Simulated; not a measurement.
# C2H9NSi: single points with varied inputs

How do the results and run time of C2H9NSi respond when the settings are drawn wide?

The runs use an electronic-structure code, Gaussian basis; the settings change from run to run.

**1. The molecule**

An earlier PBE0-D4 in a triple-zeta def2 set relaxation fixed the geometry.

SMILES `CN(C)[SiH3]`, 13 atoms, charge 0, spin multiplicity 1.

Atoms are counted from 1 here; the program's logs count them from 0.

Bond lengths: C1–N2 1.442 Å, C1–H5 1.101 Å, C1–H6 1.097 Å, C1–H7 1.092 Å, N2–C3 1.442 Å, N2–Si4 1.717 Å, C3–H8 1.097 Å, C3–H9 1.101 Å, C3–H10 1.092 Å, Si4–H11 1.497 Å, Si4–H12 1.487 Å, Si4–H13 1.487 Å. Angles: N2–C1–H5 112.8°, N2–C1–H6 110.4°, N2–C1–H7 110.5°, H5–C1–H6 107.4°, H5–C1–H7 107.9°, H6–C1–H7 107.7°, C1–N2–C3 113.7°, C1–N2–Si4 120.9°, C3–N2–Si4 120.9°, N2–C3–H8 110.4°, N2–C3–H9 112.8°, N2–C3–H10 110.5°, H8–C3–H9 107.4°, H8–C3–H10 107.7°, H9–C3–H10 107.9°, N2–Si4–H11 115.3°, N2–Si4–H12 107.9°, N2–Si4–H13 107.9° and more.

**2. HSE06/def2-TZVPP**

This run has multiplicity 3, restricted open-shell orbitals, density fitting with cc-pVTZ-jkfit, D3(BJ) with three-body dispersion, high accuracy.

File in.yaml:

```yaml
crystal:
  periodic: [false, false, false]
  atoms:
    - {symbol: C, position_ang: [-0.853399, 1.051464, -0.567418]}
    - {symbol: N, position_ang: [-0.064295, 0.101377, 0.176945]}
    - {symbol: C, position_ang: [1.257324, 0.576782, 0.503671]}
    - {symbol: Si, position_ang: [-0.404351, -1.580401, 0.101948]}
    - {symbol: H, position_ang: [-0.416110, 1.292475, -1.548479]}
    - {symbol: H, position_ang: [-0.947511, 1.991470, -0.009415]}
    - {symbol: H, position_ang: [-1.860696, 0.663664, -0.735383]}
    - {symbol: H, position_ang: [1.197400, 1.509099, 1.079020]}
    - {symbol: H, position_ang: [1.870059, 0.778322, -0.388362]}
    - {symbol: H, position_ang: [1.787117, -0.156700, 1.115698]}
    - {symbol: H, position_ang: [0.068741, -2.275320, -1.137069]}
    - {symbol: H, position_ang: [-1.879715, -1.752298, 0.167039]}
    - {symbol: H, position_ang: [0.265635, -2.234734, 1.256705]}
basis:
  gaussian: {orbitals: def2-TZVPP, fitting: {mean_field: cc-pVTZ-jkfit}}
magnetization: {spin_polarized: false, initial_magnetization: 2}
hamiltonian: {xc: {name: HSE06}, dispersion: d3bjatm}
accuracy: high
output: {forces: true}
```

Launch:

```
$ dft run in.yaml --threads 4 --pin off --events-out ev --progress --plain --max-ram 10444MiB
```

The program printed:

```text
Functional definition: HSE06
  name "HSE06"
  cite "Heyd, Scuseria & Ernzerhof, J. Chem. Phys. 118, 8207 (2003) doi:10.1063/1.1564060"
  cite "Krukau, Vydrov, Izmaylov & Scuseria, J. Chem. Phys. 125, 224106 (2006) doi:10.1063/1.2404663"
  cite "Heyd & Scuseria, J. Chem. Phys. 120, 7274 (2004) doi:10.1063/1.1668634"
  cite "Ernzerhof & Perdew, J. Chem. Phys. 109, 3313 (1998) doi:10.1063/1.476928"
  cite "Perdew, Burke & Ernzerhof, Phys. Rev. Lett. 77, 3865 (1996) doi:10.1103/PhysRevLett.77.3865"
  parent pbe
  parameter a = 0.25
  parameter omega = 0.11/bohr
  # The whole range is PBE's own exchange, as in plane waves. The composition of these papers is wPBEh.
  exchange = pbe_x - a*pbe_x_sr(omega) + a*exact_x_sr(omega)
  correlation = pbe_c
628 factors; integrals over basis functions are off by at most 9.9e-1 eV
628 factors; integrals over basis functions are off by at most 3.2e-10 eV
mean field evaluation 1: about -11567.9282 eV, gradient 5.7e1 eV
mean field evaluation 2: about -11567.9252 eV, gradient 5.7e1 eV
mean field evaluation 4: about -11574.5052 eV, gradient 2.3e1 eV
mean field evaluation 8: about -11576.5302 eV, gradient 9.4e-1 eV
mean field evaluation 16: about -11576.5332 eV, gradient 5.7e-4 eV
mean field evaluation 32: about -11575.8882 eV, gradient 5.1e0 eV
mean field -11576.53315230 eV, -425.4297464909 hartree, gradient 7.5e-8 eV, S^2 2.000000; 6 other end points of the search recorded, 0 dependent functions left out
the calculation of the forces begins
reference -11576.53315715 eV, -425.4297466692 hartree; 22, 20 occupied and 239, 241 virtual orbitals, 628 factors
Total energy: -11576.70243076 eV, -425.4359673595 hartree
Atom 0 at    -0.853399     1.051464    -0.567418 Å, force    -1.008292     0.482718     0.209976 eV/Å
Atom 1 at    -0.064295     0.101377     0.176945 Å, force     1.285845     3.618814    -0.930088 eV/Å
Atom 2 at     1.257324     0.576782     0.503671 Å, force     0.536342     0.135203     0.993718 eV/Å
Atom 3 at    -0.404351    -1.580401     0.101948 Å, force    -0.980264    -4.530079    -0.075400 eV/Å
Atom 4 at    -0.416110     1.292475    -1.548479 Å, force     0.348560    -0.273935     0.180879 eV/Å
Atom 5 at    -0.947511     1.991470    -0.009415 Å, force     0.251442    -0.059944     0.071720 eV/Å
Atom 6 at    -1.860696     0.663664    -0.735383 Å, force     0.057648    -0.270728     0.006088 eV/Å
Atom 7 at     1.197400     1.509099     1.079020 Å, force    -0.209354     0.043757    -0.161992 eV/Å
Atom 8 at     1.870059     0.778322    -0.388362 Å, force    -0.418858    -0.101302    -0.208641 eV/Å
Atom 9 at     1.787117    -0.156700     1.115698 Å, force    -0.128355    -0.228879    -0.088272 eV/Å
Atom 10 at     0.068741    -2.275320    -1.137069 Å, force     0.054883     0.253995     0.004454 eV/Å
Atom 11 at    -1.879715    -1.752298     0.167039 Å, force    -0.008433     0.490779    -0.058910 eV/Å
Atom 12 at     0.265635    -2.234734     1.256705 Å, force     0.218837     0.439602     0.056469 eV/Å
Dipole moment:     0.205868     0.931224     0.006849 e Å
```

Run time: 12 s. Hardware: 4 threads of INTEL XEON PLATINUM 8581C at 2.10GHz, shared host; peak memory 1 GiB.

Largest force 4.636 eV/Å, dipole 4.58 D.

**3. CCSD/cc-pVTZ**

This run has 1 DIIS vectors.

Changes to in.yaml since step 2:

```diff
@@ -17,6 +17,4 @@
 basis:
-  gaussian: {orbitals: def2-TZVPP, fitting: {mean_field: cc-pVTZ-jkfit}}
-magnetization: {spin_polarized: false, initial_magnetization: 2}
-hamiltonian: {xc: {name: HSE06}, dispersion: d3bjatm}
-accuracy: high
-output: {forces: true}
+  gaussian: {orbitals: cc-pVTZ}
+hamiltonian: {xc: {name: HF}}
+correlation: {method: ccsd, diis_vectors: 1}
```

Same command.

The program printed:

```text
Functional definition: HF
  name "HF"
  cite "Fock, Z. Phys. 61, 126 (1930) doi:10.1007/BF01340294"
  parent pbe
  exchange = exact_x
  correlation = 0
1408 factors; integrals over basis functions are off by at most 1.2e-3 eV
mean field evaluation 1: about -11545.7822 eV, gradient 3.3e1 eV
mean field evaluation 2: about -11546.0295 eV, gradient 3.3e1 eV
mean field evaluation 4: about -11548.9894 eV, gradient 4.8e0 eV
mean field evaluation 8: about -11549.0501 eV, gradient 1.9e-1 eV
mean field evaluation 16: about -11548.1649 eV, gradient 1.6e1 eV
mean field -11549.05020518 eV, -424.4197668131 hartree, gradient 1.4e-6 eV, S^2 0.000000; 0 other end points of the search recorded, 0 dependent functions left out
8 core orbitals not correlated: weight in the atoms' cores, before any rotation towards them, 1.000 or more for the frozen orbitals, at most 0.000 for the correlated occupied ones
reference -11549.05020518 eV, -424.4197668131 hartree; 13, 13 occupied and 229, 229 virtual orbitals, 1408 factors
second order -19.03610848 eV of doubles, -0.00000000 eV of singles
cycle   1  -19.83256239 eV  change   -8.0e-1 eV  update   9.0e-2
cycle   2  -20.37022494 eV  change   -5.4e-1 eV  update   2.6e-2
cycle   3  -20.39509465 eV  change   -2.5e-2 eV  update   1.1e-2
cycle   4  -20.43060160 eV  change   -3.6e-2 eV  update   3.9e-3
cycle   5  -20.43348241 eV  change   -2.9e-3 eV  update   2.1e-3
cycle   6  -20.43864358 eV  change   -5.2e-3 eV  update   9.6e-4
cycle   7  -20.43945565 eV  change   -8.1e-4 eV  update   5.5e-4
cycle   8  -20.44005515 eV  change   -6.0e-4 eV  update   2.1e-4
cycle   9  -20.44007339 eV  change   -1.8e-5 eV  update   1.4e-4
cycle  10  -20.44020208 eV  change   -1.3e-4 eV  update   7.6e-5
cycle  11  -20.44022942 eV  change   -2.7e-5 eV  update   4.6e-5
cycle  12  -20.44024589 eV  change   -1.6e-5 eV  update   1.7e-5
Total energy: -11569.49045108 eV, -425.1709319947 hartree
```

Run time: 28 s. Hardware: 4 threads of INTEL XEON PLATINUM 8581C at 2.10GHz, shared host; peak memory 5.1 GiB.

T1 0.010.

**4. SPW92/cc-pVTZ-DK**

Set apart from the defaults: charge -1, multiplicity 2, a point charge of -1.00 e beside it, high accuracy, the search for lower states set to light.

Changes to in.yaml since step 3:

```diff
@@ -17,4 +17,7 @@
 basis:
-  gaussian: {orbitals: cc-pVTZ}
-hamiltonian: {xc: {name: HF}}
-correlation: {method: ccsd, diis_vectors: 1}
+  gaussian: {orbitals: cc-pVTZ-DK, point_charges: [{charge: -1.00, position_ang: [6.359, -0.457, -0.010]}]}
+total_charge: -1
+magnetization: {spin_polarized: true, initial_magnetization: 1}
+hamiltonian: {xc: {name: SPW92}}
+accuracy: high
+scf: {lower_state_search: light}
```

Launched as before.

The program printed:

```text
Functional definition: SPW92
  name "SPW92"
  cite "Dirac, Proc. Camb. Phil. Soc. 26, 376 (1930) doi:10.1017/S0305004100016108"
  cite "Slater, Phys. Rev. 81, 385 (1951) doi:10.1103/PhysRev.81.385"
  cite "Perdew & Wang, Phys. Rev. B 45, 13244 (1992) doi:10.1103/PhysRevB.45.13244"
  exchange = slater_x
  correlation = pw_c
4596 factors; integrals over basis functions are off by at most 5.7e-9 eV
mean field evaluation 1: about -11532.2251 eV, gradient 3.6e1 eV
mean field evaluation 2: about -11522.4579 eV, gradient 5.6e1 eV
mean field evaluation 4: about -11538.6807 eV, gradient 5.1e0 eV
mean field evaluation 8: about -11538.7693 eV, gradient 2.3e-1 eV
mean field evaluation 16: about -11538.7697 eV, gradient 3.4e-4 eV
mean field evaluation 32: about -11537.0259 eV, gradient 2.4e0 eV
mean field -11538.76970572 eV, -424.0419654261 hartree, gradient 6.6e-8 eV, S^2 0.750580; 1 other end points of the search recorded, 0 dependent functions left out
reference -11538.76970944 eV, -424.0419655629 hartree; 22, 21 occupied and 228, 229 virtual orbitals, 4596 factors
Total energy: -11538.76970944 eV, -424.0419655629 hartree
Relativity: scalar
```

Run time: 9 s. Hardware: 4 threads of INTEL XEON PLATINUM 8581C at 2.10GHz, shared host; peak memory 2 GiB.

⟨S²⟩ 0.751.

**5. wB97/def2-TZVP**

Changes to in.yaml since step 4:

```diff
@@ -17,7 +17,3 @@
 basis:
-  gaussian: {orbitals: cc-pVTZ-DK, point_charges: [{charge: -1.00, position_ang: [6.359, -0.457, -0.010]}]}
-total_charge: -1
-magnetization: {spin_polarized: true, initial_magnetization: 1}
-hamiltonian: {xc: {name: SPW92}}
-accuracy: high
-scf: {lower_state_search: light}
+  gaussian: {orbitals: def2-TZVP}
+hamiltonian: {xc: {name: wB97}}
```

Same command.

The program printed:

```text
Functional definition: wB97
  name "wB97"
  cite "Chai & Head-Gordon, J. Chem. Phys. 128, 084106 (2008) doi:10.1063/1.2834918"
  cite "Becke, J. Chem. Phys. 107, 8554 (1997) doi:10.1063/1.475007"
  parameter omega = 0.4/bohr
  parameter cx1 = 1.13116
  parameter cx2 = -2.74915
  parameter cx3 = 12.0900
  parameter cx4 = -5.71642
  parameter css1 = -2.55352
  parameter css2 = 11.8926
  parameter css3 = -26.9452
  parameter css4 = 17.0927
  parameter cos1 = 3.99051
  parameter cos2 = -17.0066
  parameter cos3 = 1.07292
  parameter cos4 = 8.88211
  # The coefficients of nought are those of the uniform gas.
  exchange = spin_sum(e_x_unif_sr(omega)*poly(b97_u_x, 1, cx1, cx2, cx3, cx4)) + exact_x_lr(omega)
  correlation = spin_sum(e_c_pw_same_spin*poly(b97_u_same, 1, css1, css2, css3, css4))
      + integral(e_c_pw_opposite_spin*poly(b97_u_opposite, 1, cos1, cos2, cos3, cos4))
1163 factors; their error is unknown
439 factors; integrals over basis functions are off by at most 1.8e-5 eV
mean field evaluation 1: about -11585.4481 eV, gradient 4.2e1 eV
mean field evaluation 2: about -11586.4122 eV, gradient 3.7e1 eV
mean field evaluation 4: about -11589.2566 eV, gradient 1.7e0 eV
mean field evaluation 8: about -11589.2650 eV, gradient 5.5e-2 eV
mean field evaluation 16: about -11589.2323 eV, gradient 3.8e-5 eV
mean field -11589.23226048 eV, -425.8964301087 hartree, gradient 3.8e-5 eV, S^2 0.000000; 0 other end points of the search recorded, 0 dependent functions left out
reference -11589.23224829 eV, -425.8964296610 hartree; 21, 21 occupied and 163, 163 virtual orbitals, 1163 factors
Total energy: -11589.23224829 eV, -425.8964296610 hartree
```

Wall time 2.5 s (4 threads of INTEL XEON PLATINUM 8581C at 2.10GHz, shared host).

**6. PBE-QIDH/def2-TZVPP**

Set apart from the defaults: relativity set to none.

Changes to in.yaml since step 5:

```diff
@@ -17,3 +17,4 @@
 basis:
-  gaussian: {orbitals: def2-TZVP}
-hamiltonian: {xc: {name: wB97}}
+  gaussian: {orbitals: def2-TZVPP}
+hamiltonian: {xc: {name: PBE-QIDH}, pseudopotentials: {relativity: none}}
+output: {forces: true}
```

The command is unchanged.

The program printed:

```text
Functional definition: PBE-QIDH
  name "PBE-QIDH"
  cite "Brémond, Sancho-García, Pérez-Jiménez & Adamo, J. Chem. Phys. 141, 031101 (2014) doi:10.1063/1.4890314"
  cite "Perdew, Burke & Ernzerhof, Phys. Rev. Lett. 77, 3865 (1996) doi:10.1103/PhysRevLett.77.3865"
  parameter a = 3^(-1/3)
  parameter c = 1/3
  exchange = (1 - a)*pbe_x + a*exact_x
  correlation = (1 - c)*pbe_c + c*(mp2_os + mp2_ss)
1496 factors; integrals over basis functions are off by at most 1.1e-3 eV
mean field evaluation 1: about -11568.4664 eV, gradient 4.1e1 eV
mean field evaluation 2: about -11568.6308 eV, gradient 4.1e1 eV
mean field evaluation 4: about -11572.4105 eV, gradient 4.7e0 eV
mean field evaluation 8: about -11572.4607 eV, gradient 2.4e-1 eV
mean field evaluation 16: about -11572.4608 eV, gradient 2.3e-5 eV
mean field -11572.46077634 eV, -425.2800894348 hartree, gradient 2.4e-6 eV, S^2 0.000000; 0 other end points of the search recorded, 0 dependent functions left out
8 core orbitals not correlated: weight in the atoms' cores, before any rotation towards them, 1.000 or more for the frozen orbitals, at most 0.000 for the correlated occupied ones
reference -11572.46079047 eV, -425.2800899543 hartree; 13, 13 occupied and 240, 240 virtual orbitals, 1496 factors
second order -21.39346085 eV of doubles, -0.00000000 eV of singles
the calculation of the forces begins
Total energy: -11579.59194409 eV, -425.5421550161 hartree
Atom 0 at    -0.853399     1.051464    -0.567418 Å, force    -0.030581     0.096037    -0.061474 eV/Å
Atom 1 at    -0.064295     0.101377     0.176945 Å, force    -0.004148    -0.064205    -0.020122 eV/Å
Atom 2 at     1.257324     0.576782     0.503671 Å, force     0.096828     0.067336     0.003219 eV/Å
Atom 3 at    -0.404351    -1.580401     0.101948 Å, force    -0.001385    -0.003355     0.001181 eV/Å
Atom 4 at    -0.416110     1.292475    -1.548479 Å, force    -0.068907    -0.055299     0.189401 eV/Å
Atom 5 at    -0.947511     1.991470    -0.009415 Å, force     0.027287    -0.180328    -0.092191 eV/Å
Atom 6 at    -1.860696     0.663664    -0.735383 Å, force     0.175397     0.056327     0.033922 eV/Å
Atom 7 at     1.197400     1.509099     1.079020 Å, force    -0.004918    -0.173050    -0.108521 eV/Å
Atom 8 at     1.870059     0.778322    -0.388362 Å, force    -0.129479    -0.041633     0.158639 eV/Å
Atom 9 at     1.787117    -0.156700     1.115698 Å, force    -0.099728     0.118210    -0.105655 eV/Å
Atom 10 at     0.068741    -2.275320    -1.137069 Å, force    -0.052643     0.082441     0.140075 eV/Å
Atom 11 at    -1.879715    -1.752298     0.167039 Å, force     0.162903     0.022503    -0.009897 eV/Å
Atom 12 at     0.265635    -2.234734     1.256705 Å, force    -0.070628     0.075016    -0.128577 eV/Å
Dipole moment:     0.065600     0.199273    -0.040990 e Å
```

Run time: 8.5 s. Hardware: 4 threads of INTEL XEON PLATINUM 8581C at 2.10GHz, shared host; peak memory 0.88 GiB.

Largest force 0.209 eV/Å, dipole 1.03 D.

**7. wPBEh/aug-cc-pVTZ**

Set apart from the defaults: charge -1, multiplicity 2, high accuracy.

Changes to in.yaml since step 6:

```diff
@@ -17,4 +17,6 @@
 basis:
-  gaussian: {orbitals: def2-TZVPP}
-hamiltonian: {xc: {name: PBE-QIDH}, pseudopotentials: {relativity: none}}
-output: {forces: true}
+  gaussian: {orbitals: aug-cc-pVTZ}
+total_charge: -1
+magnetization: {spin_polarized: true, initial_magnetization: 1}
+hamiltonian: {xc: {name: wPBEh}}
+accuracy: high
```

Same command.

The program printed:

```text
Functional definition: wPBEh
  name "wPBEh"
  cite "Heyd, Scuseria & Ernzerhof, J. Chem. Phys. 118, 8207 (2003) doi:10.1063/1.1564060"
  cite "Krukau, Vydrov, Izmaylov & Scuseria, J. Chem. Phys. 125, 224106 (2006) doi:10.1063/1.2404663"
  cite "Heyd & Scuseria, J. Chem. Phys. 120, 7274 (2004) doi:10.1063/1.1668634"
  cite "Ernzerhof & Perdew, J. Chem. Phys. 109, 3313 (1998) doi:10.1063/1.476928"
  cite "Perdew, Burke & Ernzerhof, Phys. Rev. Lett. 77, 3865 (1996) doi:10.1103/PhysRevLett.77.3865"
  parent pbe
  parameter a = 0.25
  parameter omega = 0.11/bohr
  exchange = wpbe_x - a*pbe_x_sr(omega) + a*exact_x_sr(omega)
  correlation = pbe_c
6014 factors; integrals over basis functions are off by at most 3.5e-9 eV
178 factors; integrals over basis functions are off by at most 1.9e-9 eV
mean field evaluation 1: about -11576.9934 eV, gradient 3.1e1 eV
mean field evaluation 2: about -11571.5799 eV, gradient 4.6e1 eV
mean field evaluation 4: about -11582.5559 eV, gradient 3.1e0 eV
mean field evaluation 8: about -11582.6296 eV, gradient 2.3e-1 eV
mean field evaluation 16: about -11582.6305 eV, gradient 2.9e-3 eV
mean field evaluation 32: about -11582.6305 eV, gradient 2.2e-6 eV
mean field evaluation 64: about -11582.4083 eV, gradient 5.1e-1 eV
mean field -11582.63049351 eV, -425.6538196475 hartree, gradient 9.7e-8 eV, S^2 0.750092; 10 other end points of the search recorded, 0 dependent functions left out
reference -11582.63049669 eV, -425.6538197646 hartree; 22, 21 occupied and 373, 374 virtual orbitals, 6014 factors
Total energy: -11582.63049669 eV, -425.6538197646 hartree
```

Run time: 2.5 min. Hardware: 4 threads of INTEL XEON PLATINUM 8581C at 2.10GHz, shared host; peak memory 6.8 GiB.

⟨S²⟩ 0.750.

**8. r2SCAN50/cc-pVTZ-DK**

This run has charge +1, multiplicity 2, restricted open-shell orbitals, atoms shaken by 0.15 Å, density fitting with def2-universal-jkfit, D3(BJ) with three-body dispersion, relativity set to scalar.

File in.yaml:

```yaml
crystal:
  periodic: [false, false, false]
  atoms:
    - {symbol: C, position_ang: [-0.870654, 1.105598, -0.557278]}
    - {symbol: N, position_ang: [-0.199118, 0.168166, 0.338852]}
    - {symbol: C, position_ang: [1.486195, 0.529732, 0.498627]}
    - {symbol: Si, position_ang: [-0.452954, -1.579336, 0.424550]}
    - {symbol: H, position_ang: [-0.415460, 1.252768, -1.830907]}
    - {symbol: H, position_ang: [-0.982399, 2.061788, -0.051944]}
    - {symbol: H, position_ang: [-1.867933, 0.715503, -0.688395]}
    - {symbol: H, position_ang: [1.093602, 1.672975, 1.071340]}
    - {symbol: H, position_ang: [2.070732, 0.648990, -0.583372]}
    - {symbol: H, position_ang: [1.587742, 0.017274, 1.109183]}
    - {symbol: H, position_ang: [0.076833, -2.359970, -1.226445]}
    - {symbol: H, position_ang: [-1.838505, -1.755857, 0.046653]}
    - {symbol: H, position_ang: [0.180732, -2.360246, 1.088471]}
basis:
  gaussian: {orbitals: cc-pVTZ-DK, fitting: {mean_field: def2-universal-jkfit}}
total_charge: 1
magnetization: {spin_polarized: false, initial_magnetization: 1}
hamiltonian: {xc: {name: r2SCAN50}, dispersion: d3bjatm, pseudopotentials: {relativity: scalar}}
output: {forces: true}
```

Same command.

The program printed:

```text
Functional definition: r2SCAN50
  name "r2SCAN50"
  cite "Bursch, Neugebauer, Ehlert & Grimme, J. Chem. Phys. 156, 134105 (2022) doi:10.1063/5.0086040"
  cite "Furness, Kaplan, Ning, Perdew & Sun, J. Phys. Chem. Lett. 11, 8208 (2020) doi:10.1021/acs.jpclett.0c02405"
  cite "Furness, Kaplan, Ning, Perdew & Sun, J. Phys. Chem. Lett. 11, 9248 (2020) doi:10.1021/acs.jpclett.0c03077"
  parent r2scan
  parameter a = 0.5
  parameter k0 = 0.174
  parameter k1 = 0.065
  parameter a1 = 4.9479
  exchange = (1 - a)*r2scan_x(k0 = k0, k1 = k1, a1 = a1) + a*exact_x
  correlation = r2scan_c
517 factors; integrals over basis functions are off by at most 1.3e0 eV
mean field evaluation 1: about -11575.0881 eV, gradient 6.8e1 eV
mean field evaluation 2: about -11575.0870 eV, gradient 6.8e1 eV
mean field evaluation 4: about -11585.7962 eV, gradient 2.4e1 eV
mean field evaluation 8: about -11587.5062 eV, gradient 2.5e0 eV
mean field evaluation 16: about -11587.6110 eV, gradient 7.7e-2 eV
mean field evaluation 32: about -11575.2629 eV, gradient 5.3e1 eV
mean field -11587.61125022 eV, -425.8368590804 hartree, gradient 4.4e-5 eV, S^2 0.750000; 2 other end points of the search recorded, 0 dependent functions left out
the calculation of the forces begins
reference -11587.61125910 eV, -425.8368594070 hartree; 21, 20 occupied and 229, 230 virtual orbitals, 517 factors
Total energy: -11587.71122307 eV, -425.8405330149 hartree
Relativity: scalar
Atom 0 at    -0.870654     1.105598    -0.557278 Å, force    -0.080463    -0.724920    -2.469835 eV/Å
Atom 1 at    -0.199118     0.168166     0.338852 Å, force     4.753356     0.905360    -2.824449 eV/Å
Atom 2 at     1.486195     0.529732     0.498627 Å, force    -8.367845    19.289079   -17.623016 eV/Å
Atom 3 at    -0.452954    -1.579336     0.424550 Å, force    -5.115874     3.683910    -9.267941 eV/Å
Atom 4 at    -0.415460     1.252768    -1.830907 Å, force    -0.901667    -0.625303     4.632640 eV/Å
Atom 5 at    -0.982399     2.061788    -0.051944 Å, force     0.537593     0.027261    -0.325610 eV/Å
Atom 6 at    -1.867933     0.715503    -0.688395 Å, force    -0.176550     0.104155    -0.232725 eV/Å
Atom 7 at     1.093602     1.672975     1.071340 Å, force     2.452288    -3.445430    -2.053135 eV/Å
Atom 8 at     2.070732     0.648990    -0.583372 Å, force    -1.970832    -0.665089     3.610543 eV/Å
Atom 9 at     1.587742     0.017274     1.109183 Å, force     4.954837   -15.184566    17.327555 eV/Å
Atom 10 at     0.076833    -2.359970    -1.226445 Å, force    -0.405116     1.829778     2.352426 eV/Å
Atom 11 at    -1.838505    -1.755857     0.046653 Å, force    -0.586777    -0.043588     0.780585 eV/Å
Atom 12 at     0.180732    -2.360246     1.088471 Å, force     4.907049    -5.150648     6.092964 eV/Å
Dipole moment:     0.195146     0.353319     0.043303 e Å
```

Run time: 7 s. Hardware: 4 threads of INTEL XEON PLATINUM 8581C at 2.10GHz, shared host; peak memory 0.72 GiB.

Largest force 27.435 eV/Å.

[end of part 1 of 2]

Hardware used for the timed runs behind this: 4 threads of Intel Xeon Platinum 8581C. The machines were shared, and the program was a development build.
